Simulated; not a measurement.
**C₂H₇BSi: single points with varied inputs**

Aim: run C₂H₇BSi under a spread of inputs, and see what each costs and gives.

The runs use an electronic-structure code, Gaussian basis; the settings change from run to run.

## (1) The molecule

The geometry comes from an earlier relaxation with PBE0-D4 in a triple-zeta def2 set; it is a stationary point, not always the lowest conformer.

SMILES `[SiH3]B1CC1`, 11 atoms, charge 0, spin multiplicity 1.

Atoms are counted from 1 here; the program's logs count them from 0.

Bond lengths: Si1–B2 1.982 Å, Si1–H5 1.491 Å, Si1–H6 1.487 Å, Si1–H7 1.490 Å, B2–C3 1.532 Å, B2–C4 1.534 Å, C3–C4 1.523 Å, C3–H8 1.087 Å, C3–H9 1.087 Å, C4–H10 1.087 Å, C4–H11 1.087 Å. Angles: B2–Si1–H5 108.4°, B2–Si1–H6 114.6°, B2–Si1–H7 109.3°, H5–Si1–H6 108.2°, H5–Si1–H7 107.9°, H6–Si1–H7 108.2°, Si1–B2–C3 152.7°, Si1–B2–C4 147.7°, C3–B2–C4 59.6°, B2–C3–C4 60.3°, B2–C3–H8 119.2°, B2–C3–H9 119.2°, C4–C3–H8 118.2°, C4–C3–H9 118.2°, H8–C3–H9 112.5°, B2–C4–C3 60.1°, B2–C4–H10 119.2°, B2–C4–H11 119.2° and more.

## (2) B3LYP5/cc-pVTZ

Options: finite nuclei.

The input, in.yaml:

```yaml
crystal:
  periodic: [false, false, false]
  atoms:
    - {symbol: Si, position_ang: [-0.915105, 1.526236, -0.798795]}
    - {symbol: B, position_ang: [0.000906, -0.010473, 0.054897]}
    - {symbol: C, position_ang: [0.301350, -0.926073, 1.245768]}
    - {symbol: C, position_ang: [0.971010, -1.189596, -0.096485]}
    - {symbol: H, position_ang: [-1.766653, 1.009683, -1.908244]}
    - {symbol: H, position_ang: [-1.777195, 2.320022, 0.117359]}
    - {symbol: H, position_ang: [0.103215, 2.439938, -1.389666]}
    - {symbol: H, position_ang: [-0.461139, -1.621999, 1.584994]}
    - {symbol: H, position_ang: [0.914135, -0.550688, 2.060888]}
    - {symbol: H, position_ang: [0.659379, -2.062689, -0.663248]}
    - {symbol: H, position_ang: [2.035498, -0.991259, -0.186970]}
basis:
  gaussian: {orbitals: cc-pVTZ, nuclear_model: gaussian}
hamiltonian: {xc: {name: B3LYP5}}
output: {forces: true}
```

Started as:

```sh
dft run in.yaml --threads 2 --pin off --events-out ev --progress --plain --max-ram 4352MiB
```

The program printed:

```text
Functional definition: B3LYP5
  name "B3LYP5"
  cite "Stephens, Devlin, Chabalowski & Frisch, J. Phys. Chem. 98, 11623 (1994) doi:10.1021/j100096a001"
  cite "Becke, Phys. Rev. A 38, 3098 (1988) doi:10.1103/PhysRevA.38.3098"
  cite "Lee, Yang & Parr, Phys. Rev. B 37, 785 (1988) doi:10.1103/PhysRevB.37.785"
  cite "Vosko, Wilk & Nusair, Can. J. Phys. 58, 1200 (1980) doi:10.1139/p80-159"
  parameter a0 = 0.2
  parameter ax = 0.72
  parameter ac = 0.81
  exchange = (1 - a0 - ax)*slater_x + ax*b88_x + a0*exact_x
  correlation = (1 - ac)*vwn5_c + ac*lyp_c
1244 factors; their error is unknown
mean field evaluation 1: about -10729.3457 eV, gradient 6.2e1 eV
mean field evaluation 2: about -10718.8860 eV, gradient 8.5e1 eV
mean field evaluation 4: about -10738.5690 eV, gradient 2.3e0 eV
mean field evaluation 8: about -10738.5828 eV, gradient 5.2e-2 eV
mean field evaluation 16: about -10738.5904 eV, gradient 5.8e-5 eV
mean field -10738.59038082 eV, -394.6359176170 hartree, gradient 1.7e-5 eV, S^2 0.000000; 0 other end points of the search recorded, 0 dependent functions left out
the calculation of the forces begins
reference -10738.59065842 eV, -394.6359278187 hartree; 19, 19 occupied and 203, 203 virtual orbitals, 1244 factors
Total energy: -10738.59065842 eV, -394.6359278187 hartree
Atom 0 at    -0.915105     1.526236    -0.798795 Å, force    -0.045343     0.078481    -0.050821 eV/Å
Atom 1 at     0.000906    -0.010473     0.054897 Å, force    -0.014713     0.021526    -0.004907 eV/Å
Atom 2 at     0.301350    -0.926073     1.245768 Å, force    -0.090482    -0.002412     0.260452 eV/Å
Atom 3 at     0.971010    -1.189596    -0.096485 Å, force     0.152135    -0.097299    -0.212209 eV/Å
Atom 4 at    -1.766653     1.009683    -1.908244 Å, force     0.007622     0.020965     0.016447 eV/Å
Atom 5 at    -1.777195     2.320022     0.117359 Å, force     0.011187    -0.005609    -0.022434 eV/Å
Atom 6 at     0.103215     2.439938    -1.389666 Å, force    -0.026030    -0.005283     0.006557 eV/Å
Atom 7 at    -0.461139    -1.621999     1.584994 Å, force     0.043958     0.025077     0.005326 eV/Å
Atom 8 at     0.914135    -0.550688     2.060888 Å, force    -0.031359    -0.033904    -0.021404 eV/Å
Atom 9 at     0.659379    -2.062689    -0.663248 Å, force     0.034253     0.028776     0.024862 eV/Å
Atom 10 at     2.035498    -0.991259    -0.186970 Å, force    -0.041228    -0.030318    -0.001868 eV/Å
Dipole moment:     0.068104    -0.112717     0.066633 e Å
```

It took 6 s on 2 threads of Arm Neoverse V1, shared host; peak memory 0.52 GiB.

Largest force 0.279 eV/Å, dipole 0.71 D.

## (3) PBE0/def2-SVPD

Edit in.yaml of step 2 so:

```diff
@@ -15,4 +15,3 @@
 basis:
-  gaussian: {orbitals: cc-pVTZ, nuclear_model: gaussian}
-hamiltonian: {xc: {name: B3LYP5}}
-output: {forces: true}
+  gaussian: {orbitals: def2-SVPD}
+hamiltonian: {xc: {name: PBE0}}
```

Same command.

The program printed:

```text
Functional definition: PBE0
  name "PBE0"
  cite "Adamo & Barone, J. Chem. Phys. 110, 6158 (1999) doi:10.1063/1.478522"
  cite "Perdew, Burke & Ernzerhof, Phys. Rev. Lett. 77, 3865 (1996) doi:10.1103/PhysRevLett.77.3865"
  parent pbe
  parameter a = 0.25
  parameter kappa = 0.804
  parameter beta = 0.06672455060314922
  exchange = (1 - a)*pbe_x(kappa = kappa, mu = beta*pi^2/3) + a*exact_x
  correlation = pbe_c(beta = beta)
1190 factors; their error is unknown
mean field evaluation 1: about -10722.8023 eV, gradient 4.9e1 eV
mean field evaluation 2: about -10718.3712 eV, gradient 6.2e1 eV
mean field evaluation 4: about -10728.8546 eV, gradient 1.1e0 eV
mean field evaluation 8: about -10728.9051 eV, gradient 2.3e-1 eV
mean field -10728.90523735 eV, -394.2799951595 hartree, gradient 8.0e-5 eV, S^2 0.000000; 0 other end points of the search recorded, 0 dependent functions left out
reference -10728.90527584 eV, -394.2799965740 hartree; 19, 19 occupied and 121, 121 virtual orbitals, 1190 factors
Total energy: -10728.90527584 eV, -394.2799965740 hartree
```

Wall time 2.2 s (2 threads of Arm Neoverse V1, shared host).

## (4) SVWN5/STO-3G

Set apart from the defaults: charge +1, multiplicity 2, relativity set to scalar.

Edit in.yaml of step 3 so:

```diff
@@ -15,3 +15,6 @@
 basis:
-  gaussian: {orbitals: def2-SVPD}
-hamiltonian: {xc: {name: PBE0}}
+  gaussian: {orbitals: STO-3G}
+total_charge: 1
+magnetization: {spin_polarized: true, initial_magnetization: 1}
+hamiltonian: {xc: {name: SVWN5}, pseudopotentials: {relativity: scalar}}
+output: {forces: true}
```

The command is unchanged.

The program printed:

```text
Functional definition: SVWN5
  name "SVWN5"
  cite "Dirac, Proc. Camb. Phil. Soc. 26, 376 (1930) doi:10.1017/S0305004100016108"
  cite "Slater, Phys. Rev. 81, 385 (1951) doi:10.1103/PhysRev.81.385"
  cite "Vosko, Wilk & Nusair, Can. J. Phys. 58, 1200 (1980) doi:10.1139/p80-159"
  exchange = slater_x
  correlation = vwn5_c
389 factors; integrals over basis functions are off by at most 7.3e-5 eV
mean field evaluation 1: about -10554.0056 eV, gradient 2.2e1 eV
mean field evaluation 2: about -10543.9873 eV, gradient 4.4e1 eV
mean field evaluation 4: about -10559.1841 eV, gradient 3.4e0 eV
mean field evaluation 8: about -10559.1580 eV, gradient 3.3e-1 eV
mean field evaluation 16: about -10559.1591 eV, gradient 7.4e-5 eV
mean field evaluation 32: about -10558.8585 eV, gradient 1.4e0 eV
mean field -10559.15905281 eV, -388.0419379357 hartree, gradient 7.4e-6 eV, S^2 0.750653; 5 other end points of the search recorded, 0 dependent functions left out
the calculation of the forces begins
reference -10559.15907834 eV, -388.0419388738 hartree; 19, 18 occupied and 12, 13 virtual orbitals, 389 factors
Total energy: -10559.15907834 eV, -388.0419388738 hartree
Relativity: scalar
Atom 0 at    -0.915105     1.526236    -0.798795 Å, force     0.481737    -0.680606    -0.340329 eV/Å
Atom 1 at     0.000906    -0.010473     0.054897 Å, force    -2.564170     4.466169    -2.610417 eV/Å
Atom 2 at     0.301350    -0.926073     1.245768 Å, force     2.053951    -2.449004    -0.416893 eV/Å
Atom 3 at     0.971010    -1.189596    -0.096485 Å, force     0.309976    -1.544563     2.574119 eV/Å
Atom 4 at    -1.766653     1.009683    -1.908244 Å, force     0.215002     0.027557     0.604018 eV/Å
Atom 5 at    -1.777195     2.320022     0.117359 Å, force     0.151168    -0.146566    -0.061810 eV/Å
Atom 6 at     0.103215     2.439938    -1.389666 Å, force    -0.226163    -0.309441     0.468652 eV/Å
Atom 7 at    -0.461139    -1.621999     1.584994 Å, force    -1.084501    -0.358858     0.073476 eV/Å
Atom 8 at     0.914135    -0.550688     2.060888 Å, force     0.466329     0.846915     0.609327 eV/Å
Atom 9 at     0.659379    -2.062689    -0.663248 Å, force    -0.681693    -0.533555    -0.719483 eV/Å
Atom 10 at     2.035498    -0.991259    -0.186970 Å, force     0.878363     0.681953    -0.180658 eV/Å
Dipole moment:     0.088318    -0.156527     0.125485 e Å
```

Run time: 1.4 s. Hardware: 2 threads of Arm Neoverse V1, shared host.

Largest force 5.774 eV/Å, ⟨S²⟩ 0.751.

## (5) r2SCAN0/6-31++G**

Set apart from the defaults: D3(BJ) with three-body dispersion, the search for lower states set to full.

Edit in.yaml of step 4 so:

```diff
@@ -15,6 +15,5 @@
 basis:
-  gaussian: {orbitals: STO-3G}
-total_charge: 1
-magnetization: {spin_polarized: true, initial_magnetization: 1}
-hamiltonian: {xc: {name: SVWN5}, pseudopotentials: {relativity: scalar}}
+  gaussian: {orbitals: "6-31++G**"}
+hamiltonian: {xc: {name: r2SCAN0}, dispersion: d3bjatm}
+scf: {lower_state_search: full}
 output: {forces: true}
```

Same command.

The program printed:

```text
Functional definition: r2SCAN0
  name "r2SCAN0"
  cite "Bursch, Neugebauer, Ehlert & Grimme, J. Chem. Phys. 156, 134105 (2022) doi:10.1063/5.0086040"
  cite "Furness, Kaplan, Ning, Perdew & Sun, J. Phys. Chem. Lett. 11, 8208 (2020) doi:10.1021/acs.jpclett.0c02405"
  cite "Furness, Kaplan, Ning, Perdew & Sun, J. Phys. Chem. Lett. 11, 9248 (2020) doi:10.1021/acs.jpclett.0c03077"
  parent r2scan
  parameter a = 0.25
  parameter k0 = 0.174
  parameter k1 = 0.065
  parameter a1 = 4.9479
  exchange = (1 - a)*r2scan_x(k0 = k0, k1 = k1, a1 = a1) + a*exact_x
  correlation = r2scan_c
1091 factors; integrals over basis functions are off by at most 9.2e-4 eV
mean field evaluation 1: about -10728.0948 eV, gradient 6.0e1 eV
mean field evaluation 2: about -10728.3210 eV, gradient 5.9e1 eV
mean field evaluation 4: about -10737.0606 eV, gradient 4.8e0 eV
mean field evaluation 8: about -10737.1488 eV, gradient 1.0e-1 eV
mean field evaluation 16: about -10737.1488 eV, gradient 1.7e-5 eV
mean field -10737.14884356 eV, -394.5829420998 hartree, gradient 1.7e-5 eV, S^2 0.000000; 0 other end points of the search recorded, 0 dependent functions left out
the calculation of the forces begins
reference -10737.14887180 eV, -394.5829431379 hartree; 19, 19 occupied and 103, 103 virtual orbitals, 1091 factors
Total energy: -10737.21352497 eV, -394.5853190978 hartree
Atom 0 at    -0.915105     1.526236    -0.798795 Å, force    -0.052994     0.088802    -0.051037 eV/Å
Atom 1 at     0.000906    -0.010473     0.054897 Å, force    -0.032328     0.052484    -0.025650 eV/Å
Atom 2 at     0.301350    -0.926073     1.245768 Å, force    -0.036703    -0.029009     0.164023 eV/Å
Atom 3 at     0.971010    -1.189596    -0.096485 Å, force     0.103964    -0.080689    -0.110436 eV/Å
Atom 4 at    -1.766653     1.009683    -1.908244 Å, force     0.047030     0.038160     0.061164 eV/Å
Atom 5 at    -1.777195     2.320022     0.117359 Å, force     0.044805    -0.036554    -0.059921 eV/Å
Atom 6 at     0.103215     2.439938    -1.389666 Å, force    -0.064766    -0.047315     0.028721 eV/Å
Atom 7 at    -0.461139    -1.621999     1.584994 Å, force     0.045874     0.023410    -0.020496 eV/Å
Atom 8 at     0.914135    -0.550688     2.060888 Å, force    -0.019978    -0.027973    -0.044048 eV/Å
Atom 9 at     0.659379    -2.062689    -0.663248 Å, force     0.014743     0.034479     0.040335 eV/Å
Atom 10 at     2.035498    -0.991259    -0.186970 Å, force    -0.049648    -0.015793     0.017344 eV/Å
Dipole moment:     0.068702    -0.112381     0.062987 e Å
```

Wall time 5.5 s (2 threads of Arm Neoverse V1, shared host).

Largest force 0.172 eV/Å, dipole 0.70 D.

## (6) PBE-QIDH/pcseg-2

This run has density fitting with def2-universal-jkfit.

Edit in.yaml of step 5 so:

```diff
@@ -15,5 +15,4 @@
 basis:
-  gaussian: {orbitals: "6-31++G**"}
-hamiltonian: {xc: {name: r2SCAN0}, dispersion: d3bjatm}
-scf: {lower_state_search: full}
+  gaussian: {orbitals: pcseg-2, fitting: {mean_field: def2-universal-jkfit}}
+hamiltonian: {xc: {name: PBE-QIDH}}
 output: {forces: true}
```

Same command.

The program printed:

```text
Functional definition: PBE-QIDH
  name "PBE-QIDH"
  cite "Brémond, Sancho-García, Pérez-Jiménez & Adamo, J. Chem. Phys. 141, 031101 (2014) doi:10.1063/1.4890314"
  cite "Perdew, Burke & Ernzerhof, Phys. Rev. Lett. 77, 3865 (1996) doi:10.1103/PhysRevLett.77.3865"
  parameter a = 3^(-1/3)
  parameter c = 1/3
  exchange = (1 - a)*pbe_x + a*exact_x
  correlation = (1 - c)*pbe_c + c*(mp2_os + mp2_ss)
479 factors; integrals over basis functions are off by at most 1.2e0 eV
mean field evaluation 1: about -10720.9181 eV, gradient 4.4e1 eV
mean field evaluation 2: about -10720.9175 eV, gradient 4.4e1 eV
mean field evaluation 4: about -10725.7703 eV, gradient 2.7e0 eV
mean field evaluation 8: about -10725.8001 eV, gradient 3.9e-2 eV
mean field evaluation 16: about -10725.8001 eV, gradient 5.2e-6 eV
mean field -10725.80005829 eV, -394.1658819339 hartree, gradient 5.2e-6 eV, S^2 0.000000; 0 other end points of the search recorded, 0 dependent functions left out
8 core orbitals not correlated: weight in the atoms' cores, before any rotation towards them, 1.000 or more for the frozen orbitals, at most 0.000 for the correlated occupied ones
reference -10725.80007741 eV, -394.1658826363 hartree; 11, 11 occupied and 203, 203 virtual orbitals, 479 factors
second order -16.89822577 eV of doubles, -0.00000000 eV of singles
the calculation of the forces begins
Total energy: -10731.43281933 eV, -394.3728820841 hartree
Atom 0 at    -0.915105     1.526236    -0.798795 Å, force    -0.103298     0.183271    -0.144287 eV/Å
Atom 1 at     0.000906    -0.010473     0.054897 Å, force     0.057518    -0.096545     0.057418 eV/Å
Atom 2 at     0.301350    -0.926073     1.245768 Å, force    -0.015476    -0.042459     0.132352 eV/Å
Atom 3 at     0.971010    -1.189596    -0.096485 Å, force     0.088054    -0.077524    -0.072255 eV/Å
Atom 4 at    -1.766653     1.009683    -1.908244 Å, force     0.105210     0.055032     0.148597 eV/Å
Atom 5 at    -1.777195     2.320022     0.117359 Å, force     0.115434    -0.111038    -0.104204 eV/Å
Atom 6 at     0.103215     2.439938    -1.389666 Å, force    -0.121058    -0.118684     0.085916 eV/Å
Atom 7 at    -0.461139    -1.621999     1.584994 Å, force     0.157935     0.133408    -0.093021 eV/Å
Atom 8 at     0.914135    -0.550688     2.060888 Å, force    -0.107819    -0.073871    -0.185643 eV/Å
Atom 9 at     0.659379    -2.062689    -0.663248 Å, force     0.043958     0.177295     0.133653 eV/Å
Atom 10 at     2.035498    -0.991259    -0.186970 Å, force    -0.220459    -0.028886     0.041473 eV/Å
Dipole moment:     0.061999    -0.102435     0.062755 e Å
```

Wall time 12 s (2 threads of Arm Neoverse V1, shared host); peak memory 0.55 GiB.

Largest force 0.255 eV/Å, dipole 0.65 D.

(Part 1 of 2 ends here.)
